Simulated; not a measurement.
# VI3: a trial structure relaxed

Aim: relax a trial structure of VI3 and see where it ends.

Program: an electronic-structure code. Level of theory: DFT PBE, scalar-relativistic, plane waves, PAW. These are calculated values, not measurements.

1 further run of the same task is left out (it didn't finish).

### Step 1. Starting point

It takes space group Fm-3m (No. 225, cubic). Conventional cell: a = 7.866 Å, b = 7.866 Å, c = 7.866 Å, α = 90.00°, β = 90.00°, γ = 90.00°. Around V (site symmetry m-3m) lie 8 I at 3.41 Å. I (site symmetry -43m) is surrounded by 4 V at 3.41 Å and 4 I at 3.41 Å. I (site symmetry m-3m) has 8 I at 3.41 Å as nearest neighbours.

Structure file:

```cif
data_structure
_symmetry_space_group_name_H-M 'P 1'
_symmetry_Int_Tables_number 1
_cell_length_a 5.5621
_cell_length_b 5.5621
_cell_length_c 5.5621
_cell_angle_alpha 60.000
_cell_angle_beta 60.000
_cell_angle_gamma 60.000
_cell_volume 121.68
loop_
_atom_site_label
_atom_site_type_symbol
_atom_site_fract_x
_atom_site_fract_y
_atom_site_fract_z
_atom_site_occupancy
V1 V 0.00000 0.00000 0.00000 1
I1 I 0.25000 0.25000 0.25000 1
I2 I 0.75000 0.75000 0.75000 1
I3 I 0.50000 0.50000 0.50000 1
```

The cell is invented: species swapped into a database cell of TmF3 (Fm-3m, No. 225), with V on the Tm sites and I on the F sites. The dimensions are guesses.

### Step 2. The guess as it stands, on a coarse mesh

input.yaml reads:

```yaml
crystal:
  lattice:
    - [0.0, 3.93303015, 3.93303015]
    - [3.93303015, 0.0, 3.93303015]
    - [3.93303015, 3.93303015, 0.0]
  atoms:
    - { symbol: V, position: [0.0, 0.0, 0.0], spin: 2.0 }
    - { symbol: I, position: [0.25, 0.25, 0.25] }
    - { symbol: I, position: [0.75, 0.75, 0.75] }
    - { symbol: I, position: [0.5, 0.5, 0.5] }
basis:
  ecutwfc: 420
kpoints:
  mp_grid: { grid: [4, 4, 4] }
hamiltonian:
  xc: pbe
scf:
  occupations: { method: gaussian, width: 0.1 }
  lower_state_search: "off"
output:
  forces: true
  stress: true
  eigenvalues: true
  populations: true
magnetization:
  spin_polarized: true
```

The run is started by

```sh
$ dft run input.yaml --threads 1 --pin off --max-ram 2048MiB --backend cpu --events-out ev --progress --plain --runs-dir out
```

Log, shortened:

```text
Warning: RAYON_NUM_THREADS=1 ignored (pool sized by the plan → 1); use --threads N
[...]
Pseudopotentials: kind: paw
Pseudopotential: V, paw, valence charge 13, recommended cutoff 420 eV (normal), V.paw
Pseudopotential: I, paw, valence charge 17, recommended cutoff 420 eV (normal), I.paw
Functional definition: PBE
[...]
Crystal: 4 atoms, lattice volume = 121.678 Å³
Basis set: ecut = 420 eV, 2421 PW (Γ), exchange–correlation on 80×80×80 points (8 copies of the dense FFT grid, shifted against one another)
Bands: 40, of which v1, the nominal top of the filled ones, is band 32 counted from 1 (31 counted from 0)
Symmetry: 48 space group operations
Space group: Fm-3m (ITA 225), of the structure as read, at distance tolerance 5.0e-5 Å
Magnetic group: BNS 225.116 (UNI 1618), of the structure as read, at distance tolerance 5.0e-5 Å
k-points: 8 of 64
[...]
Starting moments: Σ|m| = 2 μB on 1 of 4 sites
[...]
SCF iter   1: F=—  HF=-25459.936381 eV  |F-HF|=—  |Δ(HF+E_count)|=         —  Δρ=2.03e-1 (↑1.41e-1 ↓2.03e-1)  dr2=2.63e2  dr2_m=1.14e0  M=0.826 μB ∫|m|=0.968 μB  β_m=0.30  ethr=3.10e-3  ⟨swp⟩=8.1  Hψ=2522  notcnv=0
[...]
spin=Collinear: Kerker preconditioning applied to the charge; magnetization (m = ρ↑ − ρ↓) channel mixes plain (no charge-response kernel on spin).
[...]
spin-set hold released at iteration 13 (site moments contracting): the magnetisation degrees of freedom join the quasi-Newton model from the next iteration; the mixer history was flushed
[...]
SCF iter  18: F=-25449.024098 eV  HF=-25449.024098 eV  |F-HF|=9.12e-9  |Δ(HF+E_count)|=   4.40e-8  Δρ=3.86e-6 (↑3.86e-6 ↓2.75e-6)  dr2=4.58e-8  dr2_m=2.31e-9  M=2.081 μB ∫|m|=4.110 μB  ethr=1.56e-10  ⟨swp⟩=9.9  Hψ=2928  notcnv=0
[...]
SCF converged after 18 iterations
Magnetization: 2.0809 μB (33.0404 up, 30.9596 down)
Absolute magnetization: 4.1121 μB (∫|ρ↑−ρ↓|, with the PAW one-centre terms)
Spin contamination: 0.6485 ħ² per cell (⟨S²⟩ above its minimum at these occupations)
Per-site moments (μB) at R_I (Å): [(2.909861076263182, 1.405017909796925), (-0.2845190110710203, 1.405017909796925), (-0.2845190110710192, 1.4050179097969249), (-0.35819510461963083, 1.4050179097969249)]
Free energy (F): -25449.024098 eV
[...]
E sigma→0 (E₀):  -25449.016997 eV
Entropy (-TS):   -0.014202 eV (-3.551 meV/atom)
Fermi energy:    8.859043 eV
[...]
--- Forces (eV/Å), atoms counted from 1 ---
  atom   1  V     -0.00000000     0.00000000     0.00000000
  atom   2  I     -0.00000000     0.00000000    -0.00000000
  atom   3  I     -0.00000000    -0.00000000     0.00000000
  atom   4  I      0.00000000    -0.00000000     0.00000000
[...]
--- Stress (GPa, compression-positive) ---
       -0.276701       0.000000      -0.000000
        0.000000      -0.276701       0.000000
       -0.000000       0.000000      -0.276701
  P = ⅓ Tr σ = -0.2767 GPa (-2.767 kbar)
--- Band table (eV; the first three rows and the last of 16) ---
[...]
--- Löwdin populations: 4 sites ---
  site symbol       q [e]    m [muB]
     0      V     12.2128     3.1497
     1      I     17.1374    -0.3365
     2      I     17.1374    -0.3365
     3      I     17.2198    -0.4201
  spilling = 0.004573 (of n_electrons = 64.000000)
```

Wall time 8.2 s (1 thread of AMD EPYC 7R43 (Zen 3), shared host); peak memory 0.47 GiB.

Per atom:

| atom | moment in the atom's sphere (μB) | Löwdin electrons |
| --- | --- | --- |
| V1 | 2.91 | 12.21 |
| I2 | -0.28 | 17.14 |
| I3 | -0.28 | 17.14 |
| I4 | -0.36 | 17.22 |

The Löwdin counts miss 0.29 of the 64 electrons, which the atomic orbitals do not span, so they are no charges.

Read-out: pressure -0.3 GPa, largest force 0.00 eV/Å, gap on this mesh none (metal). The relaxation goes to the converged mesh at once.

### Step 3. Final relaxation

input.yaml reads:

```yaml
crystal:
  lattice:
    - [0.0, 3.93303015, 3.93303015]
    - [3.93303015, 0.0, 3.93303015]
    - [3.93303015, 3.93303015, 0.0]
  atoms:
    - { symbol: V, position: [0.0, 0.0, 0.0], spin: 3.2 }
    - { symbol: I, position: [0.25, 0.25, 0.25], spin: -0.31 }
    - { symbol: I, position: [0.75, 0.75, 0.75], spin: -0.31 }
    - { symbol: I, position: [0.5, 0.5, 0.5], spin: -0.39 }
basis:
  ecutwfc: 420
kpoints:
  mp_grid: { grid: [10, 10, 10] }
hamiltonian:
  xc: pbe
scf:
  occupations: { method: gaussian, width: 0.1 }
output:
  forces: true
  stress: true
  eigenvalues: true
  populations: true
magnetization:
  spin_polarized: true
relax:
  adjacent_minimum: "off"
  f_tol: 0.01
  max_steps: 80
  cell: { stress_tol: 0.05 }
```

The run is started by

```sh
$ dft run input.yaml --threads 1 --pin off --max-ram 2048MiB --backend cpu --events-out ev --progress --plain --runs-dir out
```

Log, shortened:

```text
Warning: where an SCF of this run starts from atoms to list the orders of its open shells, V (site 0, from 0) starts with 3.00 μB on its 3d shell, in the place of the 3.20 μB that the deck gives it: its open shells can hold no more by Hund's first rule. To start from spheres of the given [...]
Warning: RAYON_NUM_THREADS=1 ignored (pool sized by the plan → 1); use --threads N
[...]
Pseudopotentials: kind: paw
Pseudopotential: V, paw, valence charge 13, recommended cutoff 420 eV (normal), V.paw
Pseudopotential: I, paw, valence charge 17, recommended cutoff 420 eV (normal), I.paw
Functional definition: PBE
[...]
Crystal: 4 atoms, lattice volume = 121.678 Å³
Basis set: ecut = 420 eV, 2421 PW (Γ), exchange–correlation on 80×80×80 points (8 copies of the dense FFT grid, shifted against one another)
Bands: 41, of which v1, the nominal top of the filled ones, is band 32 counted from 1 (31 counted from 0)
Symmetry: 48 space group operations
Space group: Fm-3m (ITA 225), of the structure as read, at distance tolerance 5.0e-5 Å
[...]
       -0.043068       0.000000       0.000000
        0.000000      -0.043068       0.000000
        0.000000       0.000000      -0.043068
  P = ⅓ Tr σ = -0.0431 GPa (-0.431 kbar)
--- Band table (eV; the first three rows and the last of 94) ---
[...]
--- Relaxed structure (2 steps of the walk, 2 accepted, 1 SCFs on fresh bases) ---
  F+E_penalty+E_count = -25449.02023589 eV   max|allowed force component| = 2.067e-17 eV/Å   (the final SCF, on the basis selected at the relaxed cell)
  cell:  # Å, volume = 121.1094 Å³
    - [5.413832784951565e-35, 3.9268946856650317, 3.9268946856650317]
    - [3.9268946856650317, -2.706916392475782e-35, 3.9268946856650317]
    - [3.9268946856650317, 3.9268946856650317, 1.5923037602798717e-36]
  atoms:
    - { symbol: V, position: [-8.480151886791673e-36, 6.726737022981363e-36, 8.926475670307025e-36] }
    - { symbol: I, position: [0.25, 0.25, 0.25] }
    - { symbol: I, position: [0.75, 0.75, 0.75] }
    - { symbol: I, position: [0.5, 0.5, 0.5] }
--- Löwdin populations: 4 sites ---
  site symbol       q [e]    m [muB]
     0      V     12.2185     3.1543
     1      I     17.1398    -0.3379
     2      I     17.1398    -0.3379
     3      I     17.2100    -0.4464
  spilling = 0.004561 (of n_electrons = 64.000000)
```

Wall time 1.7 min (1 thread of AMD EPYC 7R43 (Zen 3), shared host); peak memory 0.72 GiB.

Step by step:

```
step  E - E(step 1) (eV/cell)  largest force component (eV/Å)  pressure (GPa)  volume (Å³)
   1                   0.0000                          0.0000           -0.18       121.68
   2                  -0.0005                          0.0000           -0.04       121.11
   3                  -0.0004                          0.0000           -0.04       121.11
```

Step 1 is the start. Step 3 repeats the geometry before it on a plane-wave basis chosen anew for that cell, so its energy need not be comparable with the rows above.

Lengths and angles in the start's conventional setting:

|  | before | after | change |
| --- | --- | --- | --- |
| a (Å) | 7.866 | 7.854 | -0.2 % |
| b (Å) | 7.866 | 7.854 | -0.2 % |
| c (Å) | 7.866 | 7.854 | -0.2 % |
| volume (Å³/atom) | 30.42 | 30.28 | -0.5 % |
| shortest distance (Å) | 3.406 | 3.401 | -0.2 % |
| space group (0.01 Å) | Fm-3m | Fm-3m | same |

The run keeps the 48 symmetry operations of the start, so it could not have lowered the symmetry.

Site by site:

| atom | moment in the atom's sphere (μB) | Löwdin electrons |
| --- | --- | --- |
| V1 | 2.91 | 12.22 |
| I2 | -0.29 | 17.14 |
| I3 | -0.29 | 17.14 |
| I4 | -0.38 | 17.21 |

The Löwdin counts miss 0.29 of the 64 electrons, which the atomic orbitals do not span, so they are no charges.

### Step 4. Outcome

```
                              quantity                                                                      value
symmetry at the end (tolerance 0.05 Å)                                                space group Fm-3m (No. 225)
                     conventional cell  a = 7.854 Å, b = 7.854 Å, c = 7.854 Å, α = 90.00°, β = 90.00°, γ = 90.00°
                                volume                                                              30.28 Å³/atom
              energy over the elements                                                              +0.53 eV/atom
                       gap on the mesh                                                               none (metal)
                          total moment                                                               2.05 μB/cell
```

The space group Fm-3m (No. 225) is kept, at nearly the size of the first guess. With a positive formation energy it can't be a ground state. No finished test with a distortion of lower symmetry is shown, so the end may be a saddle point. Spin-orbit coupling is left out for I. Other magnetic orders were not searched.
